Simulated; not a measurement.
# FeSi: properties of a relaxed candidate

The task, for FeSi: compute bands, density of states and charges, tighten the relaxation, test it by its phonons and repeat the electronic structure at other levels of theory.

Computed with an electronic-structure code (DFT PBE, scalar-relativistic, plane waves, PAW, unless a step names another level, unless a step's input says otherwise).

1 further run of the same task is left out (set aside as unsound or not needed).

**What was measured.**

“Near coincidence of metal-insulator transition and quantum critical fluctuations: Electronic ground state and magnetic order in Fe1-xCoxSi”, 2023, arxiv:2303.13999 reports, for a powder of FeSi at 300 K: lattice constant a 4.4845 ± 0.0002 Å.

How close the calculation comes is told below.

### 1 The structure to begin with

It takes space group P2_13 (No. 198, cubic). Conventional cell: a = 4.448 Å, b = 4.448 Å, c = 4.448 Å, α = 90.00°, β = 90.00°, γ = 90.00°. Fe (site symmetry 3) has 7 Si at 2.27 to 2.50 Å as nearest neighbours. Around Si (site symmetry 3) lie 7 Fe at 2.27 to 2.50 Å.

Coordinates:

```cif
data_structure
_symmetry_space_group_name_H-M 'P2_13'
_symmetry_Int_Tables_number 198
_cell_length_a 4.4480
_cell_length_b 4.4480
_cell_length_c 4.4480
_cell_angle_alpha 90.000
_cell_angle_beta 90.000
_cell_angle_gamma 90.000
_cell_volume 88.00
loop_
_atom_site_label
_atom_site_type_symbol
_atom_site_symmetry_multiplicity
_atom_site_Wyckoff_symbol
_atom_site_fract_x
_atom_site_fract_y
_atom_site_fract_z
_atom_site_occupancy
Fe1 Fe 4 a 0.13600 0.13600 0.13600 1
Si1 Si 4 a 0.84072 0.84072 0.84072 1
```

At a tolerance of 0.02 Å it has space group P2_13 (No. 198); it has 11.00 Å³/atom, an uncorrected energy of -0.51 eV/atom over the elements.

### 2 Electronic structure at the relaxed geometry

input.yaml

```yaml
crystal:
  lattice:
    - [4.4480050182, 0.0, 0.0]
    - [0.0, 4.4480050182, 0.0]
    - [0.0, 0.0, 4.4480050182]
  atoms:
    - { symbol: Fe, position: [0.1359995434, 0.1359995434, 0.1359995434] }
    - { symbol: Fe, position: [0.3640004566, 0.8640004566, 0.6359995434] }
    - { symbol: Fe, position: [0.6359995434, 0.3640004566, 0.8640004566] }
    - { symbol: Fe, position: [0.8640004566, 0.6359995434, 0.3640004566] }
    - { symbol: Si, position: [0.8407167122, 0.8407167122, 0.8407167122] }
    - { symbol: Si, position: [0.6592832878, 0.1592832878, 0.3407167122] }
    - { symbol: Si, position: [0.3407167122, 0.6592832878, 0.1592832878] }
    - { symbol: Si, position: [0.1592832878, 0.3407167122, 0.6592832878] }
basis:
  ecutwfc: 420
kpoints:
  mp_grid: { grid: [8, 8, 8] }
  band_path:
    path:
      - [[0.0, 0.0, 0.0], [0.0, 0.5, 0.0], [0.5, 0.5, 0.0], [0.0, 0.0, 0.0], [0.5, 0.5, 0.5], [0.0, 0.5, 0.0]]
      - [[0.5, 0.5, 0.5], [0.5, 0.5, 0.0], [0.5, 0.0, 0.0]]
    npoints: 14
hamiltonian:
  xc: pbe
scf:
  occupations: { method: gaussian, width: 0.01 }
  n_extra_bands: 20
output:
  forces: true
  stress: true
  eigenvalues: true
  populations: true
  dos: { projected: true, de: 0.02, nscf_kmesh: { grid: [10, 10, 10] } }
  bader: true
  write_density: true
  write_potential: true
  elf: true
  volumetric_format: npy
```

Launch:

```console
dft run input.yaml --threads 1 --pin off --max-ram 2560MiB --backend cpu --events-out ev --progress --plain --runs-dir out
```

Output:

```text
Warning: RAYON_NUM_THREADS=1 ignored (pool sized by the plan → 1); use --threads N
scf.n_extra_bands = 20 over 40 filled bands (N_el = 80.0): the run solves 60 bands
Engine: dft, aarch64-unknown-linux-gnu
Pseudopotentials: kind: paw
Pseudopotential: Fe, paw, valence charge 16, recommended cutoff 420 eV (normal), Fe.paw
Pseudopotential: Si, paw, valence charge 4, recommended cutoff 420 eV (normal), Si.paw
Functional definition: PBE
  parameter kappa = 0.804
  parameter beta = 0.06672455060314922
  exchange = pbe_x(kappa = kappa, mu = beta*pi^2/3)
  correlation = pbe_c(beta = beta)
Crystal: 8 atoms, lattice volume = 88.003 Å³
Basis set: ecut = 420 eV, 1743 PW (Γ), exchange–correlation on 60×60×60 points (8 copies of the dense FFT grid, shifted against one another)
Bands: 60, of which v1, the nominal top of the filled ones, is band 40 counted from 1 (39 counted from 0)
Symmetry: 12 space group operations
Space group: P213 (ITA 198), of the structure as read, at distance tolerance 4.4e-5 Å
k-points: 45 of 512 (time reversal used)
Non-local potential: Fe, projectors of the file, l = 0: 3, l = 1: 2, l = 2: 3, l = 3: 1
Non-local potential: Si, projectors of the file, l = 0: 2, l = 1: 2, l = 2: 2
PAW form: soft (Blöchl's): semilocal exchange-correlation on the pseudo side does not see the compensation charge
PAW one-centre angular grid: Fe, 590 points (default); XC on 64 Gauss nodes
PAW one-centre angular grid: Si, 110 points (default); XC on 64 Gauss nodes
Initial density: superposition of atomic densities (neutral atoms: chi_scale 0, normalization atom), corrected by the library's trained network
Initial wavefunctions: pseudopotential atomic-orbital guess
Functional: x = pbe(κ = 0.804, μ = 0.2195149727645171), c = pbe(β = 0.06672455060314922)
SCF iter   1: F=—  HF=-20469.287409 eV  |F-HF|=—  |Δ(HF+E_count)|=         —  Δρ=1.26e-2  dr2=4.07e-2  ethr=1.77e-3  ⟨swp⟩=6.0  Hψ=11084  notcnv=0  defer=99
preconditioner: auto → Resta (q_TF=auto, 2.685 Å⁻¹)  ε∞=9.9  [insulator: Δε(μ)=0.195 eV  Ē_g=9.168 eV  σ=0.010 eV  W_gap=1.00  n_scr=26 (ndim 8)  ℏωp=27.4 eV  f_vac=0.000  D(μ)=0.00/eV (n_scr^D=0)  ε∞_Penn≈9.9]
SCF iter   2: F=—  HF=-20469.271786 eV  |F-HF|=—  |Δ(HF+E_count)|=   1.56e-2  Δρ=5.01e-3  dr2=9.18e-3  ethr=5.08e-5  ⟨swp⟩=2.0  Hψ=3370  notcnv=0  defer=635
SCF iter   3: F=—  HF=-20469.269466 eV  |F-HF|=—  |Δ(HF+E_count)|=   2.32e-3  Δρ=8.46e-4  dr2=3.91e-4  ethr=1.15e-5  ⟨swp⟩=2.1  Hψ=3078  notcnv=0  defer=635
SCF iter   4: F=—  HF=-20469.269423 eV  |F-HF|=—  |Δ(HF+E_count)|=   4.27e-5  Δρ=2.45e-4  dr2=4.83e-5  ethr=4.88e-7  ⟨swp⟩=2.0  Hψ=3391  notcnv=0  defer=635
SCF iter   5: F=—  HF=-20469.269326 eV  |F-HF|=—  |Δ(HF+E_count)|=   9.65e-5  Δρ=4.17e-5  dr2=1.30e-6  ethr=6.04e-8  ⟨swp⟩=2.0  Hψ=2779  notcnv=0  defer=635
SCF iter   6: F=-20469.269326 eV  HF=-20469.269326 eV  |F-HF|=9.47e-9  |Δ(HF+E_count)|=   3.69e-7  Δρ=8.14e-6  dr2=3.93e-8  ethr=1.25e-10  ⟨swp⟩=13.1  Hψ=19008  notcnv=0
SCF 1 converged in 6 iterations: F = -20469.269326 eV  dr2 = 3.93e-8
NSCF: frozen V_eff on 100 k-points
NSCF: frozen V_eff on 76 k-points
SCF converged after 6 iterations
Free energy (F): -20469.269326 eV
Harris-Foulkes:  -20469.269326 eV  (|F-HF|=9.47e-9)
Internal energy: -20469.269326 eV  (E = F + TS)
E sigma→0 (E₀):  -20469.269326 eV
Fermi energy:    16.751888 eV
--- Per-component energies (eV) ---
  E_band       = -798.961447
  E_kinetic    = 1611.149723
  E_local      = -10511.417249  (includes V_loc(G=0)·N_el)
  E_nonlocal   = 952.311373
  E_hartree    = 4579.299839
  E_xc         = -709.434963
  E_vxc        = -817.517864  (∫ρ·V_xc dr)
  E_paw        = -7507.416211  (= ΣΔE_a)
  E_vpaw       = -1192.103178  (= ΣTr[D̂ρ^β])
  E_aug_tail   = 0.003923  (compensation charges beyond the density's cutoff)
  E_ewald      = -8883.765762
  E_smearing   = -0.000000  (= −TS)
  E_closure    = 0.000000  (closes the sum)
  Σ components = -20469.269326   (vs F -20469.269326, Δ=0.00e0)
--- Forces (eV/Å), atoms counted from 1 ---
  atom   1  Fe    -0.00021619    -0.00021619    -0.00021619
  atom   2  Fe     0.00021619     0.00021619    -0.00021619
  atom   3  Fe    -0.00021619     0.00021619     0.00021619
  atom   4  Fe     0.00021619    -0.00021619     0.00021619
  atom   5  Si    -0.00010909    -0.00010909    -0.00010909
  atom   6  Si     0.00010909     0.00010909    -0.00010909
  atom   7  Si    -0.00010909     0.00010909     0.00010909
  atom   8  Si     0.00010909    -0.00010909     0.00010909
  max |Σ_I F_I| component: 9.02e-17 eV/Å
--- Stress (GPa, compression-positive) ---
       -0.015205       0.000000      -0.000000
        0.000000      -0.015205       0.000000
       -0.000000       0.000000      -0.015205
  P = ⅓ Tr σ = -0.0152 GPa (-0.152 kbar)
--- Band table (eV; the first three rows and the last of 45) ---
  k-point 0: bands = ["-69.9893", "-69.9700", "-69.9700", "-69.9700", "-36.3025", "-36.3025", "-36.3025", "-36.2403", "-36.0201", "-36.0201", "-36.0201", "-35.9623", "-35.9623", "-35.9414", "-35.9414", "-35.9414", "3.3880", "8.7618", "8.7618", "8.7618", "11.5850", "11.5850", "11.5850", "13.1929", "13.1929", "13.1929", "13.6715", "13.8904", "13.8904", "14.2396", "14.2396", "14.2396", "14.7868", "14.7868", "14.7868", "16.3816", "16.3816", "16.3816", "16.6255", "16.6255", "17.3396", "17.3396", "17.3396", "19.7062", "19.7062", "19.7062", "20.3016", "20.3016", "20.9826", "20.9826", "20.9826", "22.2238", "23.4176", "23.4176", "23.4176", "25.1594", "25.1594", "25.1594", "26.8257", "27.3256"]
  k-point 1: bands = ["-69.9887", "-69.9722", "-69.9698", "-69.9685", "-36.3079", "-36.3032", "-36.2947", "-36.2420", "-36.0292", "-36.0223", "-36.0086", "-35.9619", "-35.9600", "-35.9442", "-35.9431", "-35.9395", "3.5048", "7.9987", "8.8300", "9.3287", "11.1151", "11.6592", "12.1610", "12.5908", "12.9241", "13.6210", "13.7966", "13.8996", "14.0288", "14.2104", "14.2837", "14.2839", "14.6372", "14.7605", "15.0038", "16.2344", "16.2681", "16.5564", "16.5896", "16.6226", "17.1333", "17.2937", "17.6299", "19.2919", "19.4362", "19.8275", "19.9002", "20.5060", "21.1059", "21.1657", "21.2706", "22.6164", "22.7072", "23.8237", "24.2349", "24.6467", "24.6793", "25.0983", "26.2932", "27.5512"]
  k-point 2: bands = ["-69.9871", "-69.9750", "-69.9693", "-69.9677", "-36.3109", "-36.3052", "-36.2853", "-36.2470", "-36.0352", "-36.0276", "-35.9958", "-35.9611", "-35.9546", "-35.9481", "-35.9474", "-35.9390", "3.8510", "7.0576", "9.0299", "9.7814", "10.8394", "11.8205", "12.0559", "12.4654", "12.7690", "13.3775", "13.9764", "14.0672", "14.2240", "14.2422", "14.3132", "14.3928", "14.6583", "14.7507", "15.1197", "15.9128", "16.2149", "16.4974", "16.6182", "16.6553", "16.9832", "17.1658", "18.0650", "18.9966", "19.0312", "19.4013", "19.7966", "20.8112", "21.3605", "21.3635", "21.8759", "22.6780", "23.0860", "23.5565", "23.8219", "24.0787", "24.9733", "26.0162", "26.5382", "27.6005"]
  k-point 44: bands = ["-69.9748", "-69.9748", "-69.9748", "-69.9748", "-36.2887", "-36.2887", "-36.2887", "-36.2887", "-36.0138", "-36.0138", "-36.0138", "-36.0138", "-35.9374", "-35.9374", "-35.9374", "-35.9374", "7.5473", "7.5473", "7.5473", "7.5473", "10.1531", "10.1531", "10.1531", "10.1531", "13.9797", "13.9797", "13.9797", "13.9797", "14.1515", "14.1515", "14.1515", "14.1515", "15.9282", "15.9282", "15.9282", "15.9282", "16.0006", "16.0006", "16.0006", "16.0006", "17.1707", "17.1707", "17.1707", "17.1707", "22.2736", "22.2736", "22.2736", "22.2736", "22.7983", "22.7983", "22.7983", "22.7983", "24.8855", "24.8855", "24.8855", "24.8855", "26.6427", "26.6427", "26.6427", "26.6427"]
--- Löwdin populations: 8 sites ---
  site symbol       q [e]
     0     Fe     15.7457
     1     Fe     15.7457
     2     Fe     15.7457
     3     Fe     15.7457
     4     Si      3.9980
     5     Si      3.9980
     6     Si      3.9980
     7     Si      3.9980
  spilling = 0.012814 (of n_electrons = 80.000000)
--- Bader charges: 8 sites ---
  site symbol  charge [e]  shift [e]
     0     Fe     -0.2980     0.0015
     1     Fe     -0.2980     0.0015
     2     Fe     -0.2980     0.0015
     3     Fe     -0.2980     0.0015
     4     Si      0.2980     0.0015
     5     Si      0.2980     0.0015
     6     Si      0.2980     0.0015
     7     Si      0.2980     0.0015
  estimated error of the sums over rays = 1.0e-3 e
```

It took 3.7 min on 1 thread of Arm Neoverse V1, shared host; peak memory 0.55 GiB.

By site:

```
atom  Löwdin electrons  Bader charge (e)  Bader volume (Å³)
 Fe1             15.75             -0.30               11.0
 Fe2             15.75             -0.30               11.0
 Fe3             15.75             -0.30               11.0
 Fe4             15.75             -0.30               11.0
 Si5              4.00             +0.30               11.0
 Si6              4.00             +0.30               11.0
 Si7              4.00             +0.30               11.0
 Si8              4.00             +0.30               11.0
```

The Löwdin counts miss 1.03 of the 80 electrons, which the atomic orbitals do not span, so they are no charges.

bands.tsv at the labelled points (eV, zero at the valence-band top; the bands nearest the gap):

```tsv
point	band 37	band 38	band 39	band 40	band 41	band 42	band 43	band 44
Γ	-0.28	-0.28	-0.03	-0.03	0.68	0.68	0.68	3.05
X	-0.38	-0.38	0.00	0.00	0.21	0.21	1.74	1.74
M	-1.01	-1.01	-0.35	-0.35	0.65	0.65	1.31	1.31
Γ	-0.28	-0.28	-0.03	-0.03	0.68	0.68	0.68	3.05
R	-0.66	-0.66	-0.66	-0.66	0.51	0.51	0.51	0.51
X	-0.38	-0.38	0.00	0.00	0.21	0.21	1.74	1.74
R	-0.66	-0.66	-0.66	-0.66	0.51	0.51	0.51	0.51
M	-1.01	-1.01	-0.35	-0.35	0.65	0.65	1.31	1.31
X1	-0.38	-0.38	0.00	0.00	0.21	0.21	1.74	1.74
```

Highest filled and lowest empty level along the path:

```
distance (1/Å)  highest filled (eV)  lowest empty (eV)
          0.00                -0.03               0.68
          0.20                -0.04               0.45
          0.40                 0.00               0.30
          0.61                -0.01               0.21
          0.81                -0.01               0.21
          1.01                -0.13               0.32
          1.21                -0.29               0.53
          1.41                -0.35               0.65
          1.70                -0.22               0.31
          1.98                -0.01               0.22
          2.27                -0.04               0.50
          2.59                -0.04               0.47
          2.94                -0.08               0.20
          3.29                -0.40               0.31
          3.63                -0.66               0.51
          3.92                -0.50               0.39
          4.21                -0.27               0.33
          4.49                -0.03               0.22
          4.68                -0.65               0.47
          4.89                -0.51               0.42
          5.09                -0.40               0.52
          5.29                -0.35               0.64
          5.49                -0.32               0.54
          5.69                -0.20               0.32
          5.89                -0.04               0.21
```

States per cell in windows of 1 eV, from dos.tsv and pdos.tsv (zero at the valence-band top):

```
from  to  total  Fe 3d  Si 3s  Si 3p
  -8  -7   1.39   0.31   0.63   0.36
  -7  -6   1.57   0.33   0.29   0.76
  -6  -5   2.94   0.86   0.22   1.58
  -5  -4   3.62   1.39   0.24   1.73
  -4  -3   4.75   2.77   0.18   1.59
  -3  -2  10.71   8.01   0.21   1.86
  -2  -1   7.37   6.28   0.06   0.73
  -1   0   9.18   8.45   0.08   0.40
   0   1   4.49   3.95   0.06   0.38
   1   2   2.92   1.91   0.17   0.72
   2   3   3.58   1.69   0.69   0.96
   3   4   3.97   1.22   0.67   1.45
   4   5   3.91   0.75   0.49   1.63
   5   6   3.63   0.46   0.28   1.64
```

Below -8 eV lie 38 or so more states.

Density in a lattice plane of the grid's cell (edges 4.45 and 4.45 Å, at 0.136 of the third edge), which holds Fe and Si.

Values in e/Å³, 12 rows by 12 columns:
```
 0.39  0.52  0.56  0.39  0.27  0.23  0.26  0.38  0.43  0.37  0.33  0.34
 0.33  0.38  0.39  0.35  0.29  0.26  0.29  0.39  0.45  0.39  0.33  0.31
 0.30  0.37  0.42  0.42  0.37  0.31  0.30  0.33  0.35  0.32  0.28  0.27
 0.26  0.35  0.44  0.48  0.43  0.35  0.32  0.32  0.31  0.27  0.22  0.22
 0.23  0.32  0.42  0.45  0.41  0.36  0.36  0.38  0.36  0.29  0.22  0.19
 0.23  0.29  0.35  0.37  0.35  0.36  0.42  0.43  0.38  0.33  0.27  0.22
 0.27  0.30  0.33  0.32  0.31  0.37  0.42  0.30  0.18  0.26  0.36  0.30
 0.44  0.73  0.78  0.45  0.33  0.37  0.39  0.19  0.08  0.23  0.44  0.40
 1.31  5.81  6.71  2.00  0.48  0.38  0.41  0.30  0.22  0.36  0.49  0.52
 3.62 20.66 25.16  6.72  0.79  0.35  0.36  0.40  0.41  0.43  0.43  0.59
 2.94 16.71 20.70  5.80  0.70  0.29  0.28  0.33  0.37  0.36  0.35  0.50
 0.75  2.93  3.62  1.22  0.36  0.24  0.25  0.31  0.34  0.33  0.32  0.37
```
Columns run along the first of these edges and rows up along the second, over one cell in 12 and 12 even steps from the bottom left corner. Atoms in the plane (fractional): Fe at (0.14, 0.14), Si at (0.66, 0.34).

ELF in the same plane.

Ten even steps from '0' (0.16) to '9' (0.86):
```
000110000111000011234431
211111112211000001134443
443344433221000001234444
555555543321100001233444
456666654322211111223334
345666654322222222222222
245677654322344433221111
235677654323455554321001
235677654334566665432111
234666654445666544333222
233445544456654211234432
211122334566531110135553
100000013566521231136753
111210001466531111247752
134543100256642111367631
357886310146765434566421
368997520135666666665301
368997520024556665554200
136765310012333444443200
012332100011111122233310
```
Columns run along the first of these edges and rows up along the second, over one cell in 24 and 20 even steps from the bottom left corner. Atoms in the plane (fractional): Fe at (0.14, 0.14), Si at (0.66, 0.34).

Both are smooth fields of the valence electrons: close to the nuclei they are not physical.

Maxima of ELF outside the ion cores: 0.72 beside Si, off the lines to its neighbours, 0.9 Å from Si; 0.71 on the Si–Fe line, 0.9 Å from Si.

(Part 1 of 4 ends here.)
